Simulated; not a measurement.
# GaH− (quartet): one geometry, many settings at distance Ga1–H2 = 2.568 Å, part 2 of 2

Gaussian basis; the settings change from run to run. Earlier steps stand in the parts before.

### Step 7. HF (UHF)/cc-pVDZ

The input, in.yaml:

```yaml
crystal:
  periodic: [false, false, false]
  atoms:
    - {symbol: Ga, position_ang: [0.000000, 0.000000, 0.000000]}
    - {symbol: H, position_ang: [0.000000, 0.000000, 2.568000]}
basis:
  gaussian: {orbitals: cc-pVDZ}
total_charge: -1
magnetization: {spin_polarized: true, initial_magnetization: 3}
hamiltonian: {xc: hf}
scf: {lower_state_search: off}
output: {orbitals: {seedname: orbitals}}
```

The run is started by

```console
> dft run in.yaml --threads 1 --pin off --events-out ev --progress --plain --max-ram 2393MiB
```

Output:

```text
Functional definition: HF
  name "HF"
  cite "Fock, Z. Phys. 61, 126 (1930) doi:10.1007/BF01340294"
  parent pbe
  exchange = exact_x
  correlation = 0
these checks for a lower state are left out or cut short: stability, starts, cluster_reference, orbital_swaps, neighbouring_geometries, increment
368 factors; integrals over basis functions are off by at most 9.7e-4 eV
mean field evaluation 1: about -52345.2767 eV, gradient 5.9e0 eV
mean field evaluation 2: about -52345.2878 eV, gradient 5.9e0 eV
mean field evaluation 4: about -52345.9241 eV, gradient 9.4e-1 eV
mean field evaluation 8: about -52345.9554 eV, gradient 1.6e-2 eV
mean field -52345.95537982 eV, -1923.6783788453 hartree, gradient 1.4e-6 eV, S^2 3.798494; 0 other end points of the search recorded, 0 dependent functions left out
reference -52345.95537982 eV, -1923.6783788453 hartree; 18, 15 occupied and 14, 17 virtual orbitals, 368 factors
Total energy: -52345.95537982 eV, -1923.6783788453 hartree
Checks for a lower state left out: stability, starts, cluster_reference, orbital_swaps, neighbouring_geometries, increment
```

It took 0.31 s on 1 thread of Arm Neoverse V1, shared host.

From the report: ⟨S²⟩ of the determinant 3.798 (pure quartet: 3.75).

### Step 8. CCSD/def2-SVPD

The input, in.yaml:

```yaml
crystal:
  periodic: [false, false, false]
  atoms:
    - {symbol: Ga, position_ang: [0.000000, 0.000000, 0.000000]}
    - {symbol: H, position_ang: [0.000000, 0.000000, 2.568000]}
basis:
  gaussian: {orbitals: def2-SVPD}
total_charge: -1
magnetization: {spin_polarized: false, initial_magnetization: 3}
hamiltonian: {xc: {name: PBE}}
correlation: {method: ccsd, electrons: outside_noble_gas, diis_vectors: 2}
```

Launched as before.

Output:

```text
Functional definition: PBE
  name "PBE"
  cite "Perdew, Burke & Ernzerhof, Phys. Rev. Lett. 77, 3865 (1996) doi:10.1103/PhysRevLett.77.3865"
  parent pbe
  parameter kappa = 0.804
  parameter beta = 0.06672455060314922
  exchange = pbe_x(kappa = kappa, mu = beta*pi^2/3)
  correlation = pbe_c(beta = beta)
440 factors; integrals over basis functions are off by at most 4.2e-4 eV
mean field evaluation 1: about -52374.2594 eV, gradient 3.5e1 eV
mean field evaluation 2: about -52374.2596 eV, gradient 3.5e1 eV
mean field evaluation 4: about -52375.7182 eV, gradient 1.2e0 eV
mean field evaluation 8: about -52375.7479 eV, gradient 2.2e-1 eV
mean field evaluation 16: about -52375.7484 eV, gradient 7.3e-6 eV
mean field evaluation 32: about -52375.2496 eV, gradient 3.9e-1 eV
mean field evaluation 64: about -52375.2010 eV, gradient 3.9e-2 eV
mean field -52375.74842784 eV, -1924.7732531656 hartree, gradient 3.7e-6 eV, S^2 3.750000; 7 other end points of the search recorded, 0 dependent functions left out
mean field evaluation 96: about -52339.9777 eV, gradient 9.0e-1 eV
14 core orbitals not correlated: weight in the atoms' cores, before any rotation towards them, 0.999 or more for the frozen orbitals, at most 0.000 for the correlated occupied ones
reference -52339.32445812 eV, -1923.4346969677 hartree; 4, 1 occupied and 28, 31 virtual orbitals, 440 factors
second order -1.32474450 eV of doubles, -0.21133662 eV of singles
cycle   1  -1.83374863 eV  change   -3.0e-1 eV  update   5.9e-2
cycle   2  -1.95187968 eV  change   -1.2e-1 eV  update   2.3e-2
cycle   3  -1.96201366 eV  change   -1.0e-2 eV  update   1.1e-2
cycle   4  -1.97091805 eV  change   -8.9e-3 eV  update   7.5e-3
cycle   5  -1.97419203 eV  change   -3.3e-3 eV  update   5.0e-3
cycle   6  -1.97618436 eV  change   -2.0e-3 eV  update   3.1e-3
cycle   7  -1.97628602 eV  change   -1.0e-4 eV  update   1.6e-3
cycle   8  -1.97616745 eV  change    1.2e-4 eV  update   5.8e-4
cycle   9  -1.97579646 eV  change    3.7e-4 eV  update   3.9e-4
cycle  10  -1.97574974 eV  change    4.7e-5 eV  update   1.8e-4
cycle  11  -1.97568025 eV  change    6.9e-5 eV  update   1.2e-4
cycle  12  -1.97565798 eV  change    2.2e-5 eV  update   6.5e-5
cycle  13  -1.97564561 eV  change    1.2e-5 eV  update   2.3e-5
cycle  14  -1.97564086 eV  change    4.7e-6 eV  update   1.7e-5
cycle  15  -1.97563595 eV  change    4.9e-6 eV  update   8.2e-6
cycle  16  -1.97563450 eV  change    1.5e-6 eV  update   5.0e-6
Total energy: -52341.30009262 eV, -1923.5073001963 hartree
```

Wall time 4.5 s (1 thread of Arm Neoverse V1, shared host).

From the report: correlation -1.9756 eV; T1 0.036; largest double amplitude 0.10. The orbitals are Kohn-Sham ones, so correlation energy and T1 don't compare with those on Hartree-Fock orbitals.

### Step 9. MP2 on ROHF/aug-cc-pVDZ

The input, in.yaml:

```yaml
crystal:
  periodic: [false, false, false]
  atoms:
    - {symbol: Ga, position_ang: [0.000000, 0.000000, 0.000000]}
    - {symbol: H, position_ang: [0.000000, 0.000000, 2.568000]}
basis:
  gaussian: {orbitals: aug-cc-pVDZ}
total_charge: -1
magnetization: {spin_polarized: false, initial_magnetization: 3}
correlation: {method: mp2, electrons: all}
```

Same command.

Output:

```text
Functional definition: HF
  name "HF"
  cite "Fock, Z. Phys. 61, 126 (1930) doi:10.1007/BF01340294"
  parent pbe
  exchange = exact_x
  correlation = 0
493 factors; integrals over basis functions are off by at most 6.3e-4 eV
mean field evaluation 1: about -52342.6786 eV, gradient 1.1e1 eV
mean field evaluation 2: about -52342.7051 eV, gradient 1.1e1 eV
mean field evaluation 4: about -52346.1332 eV, gradient 2.4e0 eV
mean field evaluation 8: about -52346.2424 eV, gradient 2.4e-3 eV
mean field evaluation 16: about -52345.6475 eV, gradient 4.1e-2 eV
mean field evaluation 32: about -52345.6929 eV, gradient 3.4e-1 eV
mean field evaluation 64: about -52345.6443 eV, gradient 2.5e-1 eV
mean field evaluation 96: about -52345.5785 eV, gradient 1.0e0 eV
mean field -52346.24243065 eV, -1923.6889277690 hartree, gradient 8.5e-6 eV, S^2 3.750000; 9 other end points of the search recorded, 0 dependent functions left out
mean field evaluation 128: about -52346.3500 eV, gradient 7.8e-5 eV
mean field evaluation 160: about -52346.1934 eV, gradient 2.3e0 eV
reference -52346.24243065 eV, -1923.6889277690 hartree; 18, 15 occupied and 27, 30 virtual orbitals, 493 factors
second order -1.92109170 eV of doubles, -0.05156703 eV of singles
Total energy: -52348.21508938 eV, -1923.7614216402 hartree
```

It took 3.3 s on 1 thread of Arm Neoverse V1, shared host.

### Step 10. CCSD(T) on ROHF/6-31G

Edit in.yaml of step 9 so:

```diff
@@ -6,5 +6,5 @@
 basis:
-  gaussian: {orbitals: aug-cc-pVDZ}
+  gaussian: {orbitals: 6-31G}
 total_charge: -1
 magnetization: {spin_polarized: false, initial_magnetization: 3}
-correlation: {method: mp2, electrons: all}
+correlation: {method: ccsd_t, electrons: outside_noble_gas, diis_vectors: 12}
```

Same command.

Output:

```text
Functional definition: HF
  name "HF"
  cite "Fock, Z. Phys. 61, 126 (1930) doi:10.1007/BF01340294"
  parent pbe
  exchange = exact_x
  correlation = 0
288 factors; integrals over basis functions are off by at most 4.0e-4 eV
mean field evaluation 1: about -52336.8549 eV, gradient 8.9e0 eV
mean field evaluation 2: about -52336.8601 eV, gradient 8.8e0 eV
mean field evaluation 4: about -52337.9185 eV, gradient 1.4e0 eV
mean field evaluation 8: about -52337.9565 eV, gradient 1.4e-4 eV
mean field evaluation 16: about -52337.9557 eV, gradient 7.9e-2 eV
mean field evaluation 32: about -52337.0569 eV, gradient 6.4e-6 eV
mean field evaluation 64: about -52337.0577 eV, gradient 1.7e-2 eV
mean field evaluation 96: about -52328.1723 eV, gradient 1.1e0 eV
mean field evaluation 128: about -52334.8387 eV, gradient 3.3e-1 eV
mean field evaluation 160: about -52335.0889 eV, gradient 7.6e0 eV
mean field -52337.95653371 eV, -1923.3844266729 hartree, gradient 5.3e-7 eV, S^2 3.750000; 9 other end points of the search recorded, 0 dependent functions left out
mean field evaluation 192: about -52337.9489 eV, gradient 1.1e0 eV
determinant -52337.95653371 eV, -1923.3844266729 hartree, with singles and doubles -52338.86317652 eV, -1923.4177451815 hartree
determinant -52337.05688046 eV, -1923.3513650257 hartree, with singles and doubles -52337.84869084 eV, -1923.3804635205 hartree
determinant -52334.84027960 eV, -1923.2699064465 hartree, with singles and doubles -52336.74125604 eV, -1923.3397660421 hartree
14 core orbitals not correlated: weight in the atoms' cores, before any rotation towards them, 1.000 or more for the frozen orbitals, at most 0.000 for the correlated occupied ones
reference -52337.95653371 eV, -1923.3844266729 hartree; 4, 1 occupied and 13, 16 virtual orbitals, 288 factors
second order -0.51850001 eV of doubles, -0.03063445 eV of singles
cycle   1  -0.90302897 eV  change   -4.6e-2 eV  update   9.0e-3
cycle   2  -0.90439274 eV  change   -1.4e-3 eV  update   2.9e-3
cycle   3  -0.90526224 eV  change   -8.7e-4 eV  update   1.6e-3
cycle   4  -0.90629238 eV  change   -1.0e-3 eV  update   1.1e-3
cycle   5  -0.90723780 eV  change   -9.5e-4 eV  update   6.4e-4
cycle   6  -0.90816219 eV  change   -9.2e-4 eV  update   4.1e-4
cycle   7  -0.90874034 eV  change   -5.8e-4 eV  update   2.3e-4
cycle   8  -0.90887845 eV  change   -1.4e-4 eV  update   8.6e-5
cycle   9  -0.90892821 eV  change   -5.0e-5 eV  update   3.7e-5
cycle  10  -0.90895631 eV  change   -2.8e-5 eV  update   1.1e-5
cycle  11  -0.90895858 eV  change   -2.3e-6 eV  update   3.3e-6
perturbative correction -0.01063634 eV, -0.0003908781 hartree
Total energy: -52338.87612863 eV, -1923.4182211628 hartree
```

Wall time 1.6 s (1 thread of Arm Neoverse V1, shared host).

From the report: correlation -0.9196 eV; T1 0.056; largest double amplitude 0.11.

### Step 11. The runs in one table

```
                                           level         correlated  functions  energy (eV)    time
                          MP2 on ROHF/cc-pVTZ-DK  outside noble gas         57  -52864.1010   2.5 s
 CCSDT on UHF/def2-mTZVP (beside a point charge)  outside noble gas         39  -52352.2507   2.9 s
      CASSCF(5,8)/6-31G (mean of several states)                            31  -52337.6597    16 s
NEVPT2(3,5)/aug-cc-pVDZ (mean of several states)  outside noble gas         45  -52347.3360   7.5 s
                          CASSCF(3,8)/def2-mTZVP                            39  -52346.7464     6 s
                                HF (UHF)/cc-pVDZ                            32  -52345.9554  0.31 s
                CCSD/def2-SVPD (on PBE orbitals)  outside noble gas         46  -52341.3001   4.5 s
                         MP2 on ROHF/aug-cc-pVDZ                all         45  -52348.2151   3.3 s
                           CCSD(T) on ROHF/6-31G  outside noble gas         31  -52338.8761   1.6 s
```

### Step 12. What came out

What follows sums up all 2 parts.

| quantity | value |
| --- | --- |
| runs | 9 |
| quickest | HF (UHF)/cc-pVDZ, 0.31 s |
| slowest | CASSCF(5,8)/6-31G (mean of several states), 16 s |

What this shows: Total energies in different bases, with other cores or another treatment of relativity can't be set against each other. «valence» and «outside noble gas» are the program's key words; the logs give how many orbitals each freezes, and for Ga to Kr the 3d shell needn't follow the word's plain sense. CASSCF(5,8)/6-31G (mean of several states) took 50 times as long as HF (UHF)/cc-pVDZ; the jobs differ in more than the method.
